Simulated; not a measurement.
# WSe2: rattled cells, part 2 of 2

The task, for WSe2: compute energies and forces of randomly disturbed cells.

DFT PBEsol, scalar-relativistic, plane waves, PAW. Earlier steps stand in the parts before.

## (4) Point rms move = 0.089 Å

Input file input.yaml:

```yaml
crystal:
  lattice:
    - [3.35553302, 0.255459083, 0.1513735641]
    - [-1.4565324545, 2.5321014869, -0.2405966178]
    - [1.3506361627, -1.6990425859, 27.1734883506]
  atoms:
    - { symbol: W, position: [0.678991393, 0.3395474991, -0.0014311183] }
    - { symbol: W, position: [0.3511122776, 0.6714830877, 0.7738576661] }
    - { symbol: W, position: [0.3224268629, 0.6528630672, 0.2262621448] }
    - { symbol: Se, position: [0.3471858143, 0.6533865104, 0.0554515083] }
    - { symbol: Se, position: [0.6706527848, 0.3485883708, 0.8307838065] }
    - { symbol: Se, position: [0.6539973108, 0.3295661826, 0.2836035056] }
    - { symbol: Se, position: [0.3181376232, 0.6282839223, 0.9443641945] }
    - { symbol: Se, position: [0.6244840967, 0.3312626993, 0.7165308988] }
    - { symbol: Se, position: [0.6996785034, 0.3783519939, 0.1705773936] }
basis:
  ecutwfc: 420
kpoints:
  mp_grid: { grid: [12, 12, 1] }
hamiltonian:
  xc: pbesol
scf:
  occupations: { method: gaussian, width: 0.05 }
output:
  forces: true
  stress: true
  eigenvalues: true
```

Launch:

```sh
$ dft run input.yaml --threads 2 --pin off --max-ram 5120MiB --backend cpu --events-out ev --progress --plain --runs-dir out
```

The program printed (excerpt; [...] marks lines left out):

```text
Warning: RAYON_NUM_THREADS=2 ignored (pool sized by the plan → 2); use --threads N
[...]
Pseudopotentials: kind: paw
Pseudopotential: W, paw, valence charge 14, recommended cutoff 420 eV (normal), W.paw
Pseudopotential: Se, paw, valence charge 16, recommended cutoff 420 eV (normal), Se.paw
Functional definition: PBEsol
[...]
Crystal: 9 atoms, lattice volume = 239.394 Å³
Basis set: ecut = 420 eV, 4659 PW (Γ), exchange–correlation on 48×40×384 points (8 copies of the dense FFT grid, shifted against one another)
Bands: 83, of which v1, the nominal top of the filled ones, is band 69 counted from 1 (68 counted from 0)
Symmetry: 1 space group operations
Space group: P1 (ITA 1), of the structure as read, at distance tolerance 6.2e-5 Å
k-points: 74 of 144 (time reversal used)
[...]
SCF iter  11: F=-63312.283972 eV  HF=-63312.283972 eV  |F-HF|=8.71e-9  |Δ(HF+E_count)|=   9.53e-9  Δρ=1.43e-6  dr2=9.34e-9  ethr=7.25e-11  ⟨swp⟩=4.9  Hψ=19345  notcnv=0
[...]
SCF converged after 11 iterations
Free energy (F): -63312.283972 eV
[...]
E sigma→0 (E₀):  -63312.283972 eV
Fermi energy:    9.204748 eV
[...]
--- Forces (eV/Å), atoms counted from 1 ---
  atom   1  W      4.17528597    -0.95876665    -0.78912141
  atom   2  W     -7.62069571    -0.31584442     3.45080720
  atom   3  W     -3.63470690    -0.02381952     1.52068963
  atom   4  Se    -5.19210429     3.07524205     5.64340646
  atom   5  Se     0.17853486     3.85513685     3.83520516
  atom   6  Se    -0.47267312     3.44866784     3.91725776
  atom   7  Se     0.87830589    -2.15069826    -4.75389832
  atom   8  Se     7.58788672    -3.58843341    -7.50998633
[...]
--- Stress (GPa, compression-positive) ---
       19.517563     -13.762766     -17.216489
      -13.762766      26.995143      17.947091
      -17.216489      17.947091      30.946792
  P = ⅓ Tr σ = 25.8198 GPa (258.198 kbar)
--- Band table (eV; the first three rows and the last of 74) ---
[...]
```

It took 75 s on 2 threads of Arm Neoverse V2, shared host; peak memory 1.2 GiB.

## (5) rms move = 0.268 Å

Input file input.yaml:

```yaml
crystal:
  lattice:
    - [3.4429819697, -0.0708775531, 0.0235067856]
    - [-1.7828727464, 2.8929841308, -0.0123212642]
    - [0.209740154, -0.0058506981, 29.8458015183]
  atoms:
    - { symbol: W, position: [0.679929917, 0.3110647062, 0.0008620679] }
    - { symbol: W, position: [0.4404305283, 0.6858120654, 0.7741661028] }
    - { symbol: W, position: [0.259102115, 0.6107779969, 0.2172658917] }
    - { symbol: Se, position: [0.3243420185, 0.7341042341, 0.0599697707] }
    - { symbol: Se, position: [0.5556423101, 0.2175749834, 0.83147609] }
    - { symbol: Se, position: [0.6895075377, 0.3543075969, 0.2924971144] }
    - { symbol: Se, position: [0.2958662615, 0.6625667526, 0.9462422929] }
    - { symbol: Se, position: [0.7511163321, 0.3698205472, 0.7131360824] }
    - { symbol: Se, position: [0.6707296464, 0.3873044506, 0.1643845872] }
basis:
  ecutwfc: 420
kpoints:
  mp_grid: { grid: [12, 12, 1] }
hamiltonian:
  xc: pbesol
scf:
  occupations: { method: gaussian, width: 0.05 }
output:
  forces: true
  stress: true
  eigenvalues: true
```

Launch:

```sh
$ dft run input.yaml --threads 2 --pin off --max-ram 5120MiB --backend cpu --events-out ev --progress --plain --runs-dir out
```

The program printed (excerpt; [...] marks lines left out):

```text
Warning: RAYON_NUM_THREADS=2 ignored (pool sized by the plan → 2); use --threads N
[...]
Pseudopotentials: kind: paw
Pseudopotential: W, paw, valence charge 14, recommended cutoff 420 eV (normal), W.paw
Pseudopotential: Se, paw, valence charge 16, recommended cutoff 420 eV (normal), Se.paw
Functional definition: PBEsol
[...]
Crystal: 9 atoms, lattice volume = 293.493 Å³
Basis set: ecut = 420 eV, 5783 PW (Γ), exchange–correlation on 48×48×400 points (8 copies of the dense FFT grid, shifted against one another)
Bands: 83, of which v1, the nominal top of the filled ones, is band 69 counted from 1 (68 counted from 0)
Symmetry: 1 space group operations
Space group: P1 (ITA 1), of the structure as read, at distance tolerance 6.6e-5 Å
k-points: 74 of 144 (time reversal used)
[...]
SCF converged after 12 iterations
Free energy (F): -63315.552966 eV
[...]
E sigma→0 (E₀):  -63315.552175 eV
Entropy (-TS):   -0.001580 eV (-0.176 meV/atom)
Fermi energy:    6.427566 eV
[...]
--- Forces (eV/Å), atoms counted from 1 ---
  atom   1  W     -3.12954388     2.24077278     1.19322958
  atom   2  W     -2.41804876    -2.21214084    -2.97779767
  atom   3  W      0.98782501     2.49243624     4.51854995
  atom   4  Se     1.02556631    -1.87707883    -0.55984505
  atom   5  Se     1.43561893     2.29586981     0.88285736
  atom   6  Se    -0.15879246    -0.51722138    -3.77065424
  atom   7  Se     2.10248760    -0.38391399    -0.68848198
  atom   8  Se     0.98496558    -0.07105031     2.13558126
[...]
--- Stress (GPa, compression-positive) ---
       -6.635064       1.543481      -0.060221
        1.543482      -3.366569       1.800098
       -0.060221       1.800097      -5.315228
  P = ⅓ Tr σ = -5.1056 GPa (-51.056 kbar)
--- Band table (eV; the first three rows and the last of 74) ---
[...]
```

Run time: 91 s. Hardware: 2 threads of Arm Neoverse V2, shared host; peak memory 1.4 GiB.

## (6) rms move = 0.085 Å

Input file input.yaml:

```yaml
crystal:
  lattice:
    - [3.2695119199, 0.0067292334, -0.0317182696]
    - [-1.6289282728, 2.8071258599, 0.0392560138]
    - [-0.2830074207, 0.2410547167, 29.3000996843]
  atoms:
    - { symbol: W, position: [0.6467738619, 0.3297089624, 0.0005169448] }
    - { symbol: W, position: [0.3067422723, 0.6598535613, 0.7731130494] }
    - { symbol: W, position: [0.3272255206, 0.67961632, 0.2254803109] }
    - { symbol: Se, position: [0.3518745577, 0.6790530742, 0.0579205406] }
    - { symbol: Se, position: [0.687620723, 0.350095408, 0.8332713476] }
    - { symbol: Se, position: [0.6872937978, 0.3368489794, 0.282479938] }
    - { symbol: Se, position: [0.3345553432, 0.6734141147, 0.938833921] }
    - { symbol: Se, position: [0.6736533297, 0.3110532843, 0.7157719957] }
    - { symbol: Se, position: [0.6509272606, 0.313689629, 0.1726119521] }
basis:
  ecutwfc: 420
kpoints:
  mp_grid: { grid: [12, 12, 1] }
hamiltonian:
  xc: pbesol
scf:
  occupations: { method: gaussian, width: 0.05 }
output:
  forces: true
  stress: true
  eigenvalues: true
```

Launch:

```sh
$ dft run input.yaml --threads 2 --pin off --max-ram 5120MiB --backend cpu --events-out ev --progress --plain --runs-dir out
```

The program printed (excerpt; [...] marks lines left out):

```text
Warning: RAYON_NUM_THREADS=2 ignored (pool sized by the plan → 2); use --threads N
[...]
Pseudopotentials: kind: paw
Pseudopotential: W, paw, valence charge 14, recommended cutoff 420 eV (normal), W.paw
Pseudopotential: Se, paw, valence charge 16, recommended cutoff 420 eV (normal), Se.paw
Functional definition: PBEsol
[...]
Crystal: 9 atoms, lattice volume = 269.192 Å³
Basis set: ecut = 420 eV, 5357 PW (Γ), exchange–correlation on 48×48×400 points (8 copies of the dense FFT grid, shifted against one another)
Bands: 83, of which v1, the nominal top of the filled ones, is band 69 counted from 1 (68 counted from 0)
Symmetry: 1 space group operations
Space group: P1 (ITA 1), of the structure as read, at distance tolerance 6.5e-5 Å
k-points: 74 of 144 (time reversal used)
[...]
SCF iter  10: F=-63319.517534 eV  HF=-63319.517534 eV  |F-HF|=6.32e-9  |Δ(HF+E_count)|=   3.83e-8  Δρ=3.21e-6  dr2=5.90e-8  ethr=7.25e-11  ⟨swp⟩=10.1  Hψ=28240  notcnv=0
[...]
SCF converged after 10 iterations
Free energy (F): -63319.517534 eV
[...]
E sigma→0 (E₀):  -63319.517534 eV
Fermi energy:    7.525177 eV
[...]
--- Forces (eV/Å), atoms counted from 1 ---
  atom   1  W      1.19373683     0.72402219    -1.60297116
  atom   2  W      2.05394648     0.04205758     1.19825802
  atom   3  W      1.26606988    -1.69380344     2.31414111
  atom   4  Se    -0.59423678    -0.69713197    -0.07232940
  atom   5  Se    -0.74405652    -0.57572570    -1.06741745
  atom   6  Se    -0.69239434     0.02271861     0.42158492
  atom   7  Se    -0.59394766    -0.03138623     1.71049002
  atom   8  Se    -1.32642509     0.54230409    -0.15729791
[...]
--- Stress (GPa, compression-positive) ---
       -0.324504       0.353980       0.535080
        0.353980       2.124244      -3.360313
        0.535079      -3.360313       0.111573
  P = ⅓ Tr σ = 0.6371 GPa (6.371 kbar)
--- Band table (eV; the first three rows and the last of 74) ---
[...]
```

It took 69 s on 2 threads of Arm Neoverse V2, shared host; peak memory 1.3 GiB.

## (7) At rms move = 0.522 Å

Input file input.yaml:

```yaml
crystal:
  lattice:
    - [3.2891514761, -0.017641118, -0.0305790643]
    - [-1.6598533944, 2.8478028405, 0.0177832794]
    - [-0.2728428193, 0.0256927237, 29.2386088347]
  atoms:
    - { symbol: W, position: [0.7136761637, 0.1899222728, -0.0059068079] }
    - { symbol: W, position: [0.2821610501, 0.7175961645, 0.7950690753] }
    - { symbol: W, position: [0.3818403327, 0.638267233, 0.2241889375] }
    - { symbol: Se, position: [0.5454829319, 0.7731018898, 0.0492937421] }
    - { symbol: Se, position: [0.5275142738, 0.3501297948, 0.8411530995] }
    - { symbol: Se, position: [0.655965362, 0.294272327, 0.2928927664] }
    - { symbol: Se, position: [0.3432804429, 0.7676447942, 0.9364208191] }
    - { symbol: Se, position: [0.4979214615, 0.1972410402, 0.7169482584] }
    - { symbol: Se, position: [0.718824648, 0.4051578171, 0.1499401097] }
basis:
  ecutwfc: 420
kpoints:
  mp_grid: { grid: [12, 12, 1] }
hamiltonian:
  xc: pbesol
scf:
  occupations: { method: gaussian, width: 0.05 }
output:
  forces: true
  stress: true
  eigenvalues: true
```

Launch:

```sh
$ dft run input.yaml --threads 2 --pin off --max-ram 5120MiB --backend cpu --events-out ev --progress --plain --runs-dir out
```

The program printed (excerpt; [...] marks lines left out):

```text
[...]
SCF converged after 10 iterations
Free energy (F): -63309.804400 eV
[...]
E sigma→0 (E₀):  -63309.802157 eV
Entropy (-TS):   -0.004486 eV (-0.498 meV/atom)
Fermi energy:    7.310723 eV
[...]
--- Forces (eV/Å), atoms counted from 1 ---
  atom   1  W     -0.11552465    12.15314031    -4.58745135
  atom   2  W     -3.86951154    -1.13346680    -8.29157740
  atom   3  W     -0.77664706     0.43312492    -0.22315820
  atom   4  Se     0.58566668    -8.30241475     9.85234983
  atom   5  Se     3.64214740     0.56563799     5.44134134
  atom   6  Se     0.53490461     0.00482268    -3.60493183
  atom   7  Se    -0.55367587    -3.81990777    -5.02813064
  atom   8  Se     0.24044958     0.56732950     2.56215116
[...]
--- Stress (GPa, compression-positive) ---
       -1.288994      -1.525698       4.137273
       -1.525698       8.006745      -3.891749
        4.137273      -3.891749       7.127776
  P = ⅓ Tr σ = 4.6152 GPa (46.152 kbar)
--- Band table (eV; the first three rows and the last of 74) ---
[...]
```

Wall time 68 s (2 threads of Arm Neoverse V2, shared host); peak memory 1.3 GiB.

## (8) The scan collected

All points in order; energies are free energies above the reference cell:

```
rms move (Å)  ΔE (meV/atom)  largest force (eV/Å)  shortest distance (Å)  pressure (GPa)  gap on the mesh (eV)
       0.000            0.0                  0.00                   2.52             0.0                  1.25
       0.085           82.5                  3.26                   2.34             0.6                  1.03
       0.089          886.2                 11.26                   2.08            25.8                  0.49
       0.268          523.0                  5.25                   2.35            -5.1                  0.00
       0.522         1161.7                 12.99                   2.00             4.6                  0.00
```

Where the gap reads zero, the mesh chosen for the insulator is on the coarse side.

## (9) Results

What follows sums up all 2 parts.

| quantity | value |
| --- | --- |
| costliest cell | 1161.7 meV/atom at an rms move of 0.522 Å |

What this shows: The cost runs from 82.5 to 1161.7 meV/atom. Energy over the square of the rms move lies between 4.3 and 110.9 eV/Å² per atom; a harmonic solid under isotropic random moves would keep it roughly constant, while strain and close contacts change it. The gap on the mesh, 1.25 eV at the start, reads zero at rms move = 0.268. Spin-orbit coupling is left out, which matters for the bands of W. The cell holds empty space of several Å, a single layer or slab in vacuum, so volume, pressure and the long edge depend on that space.
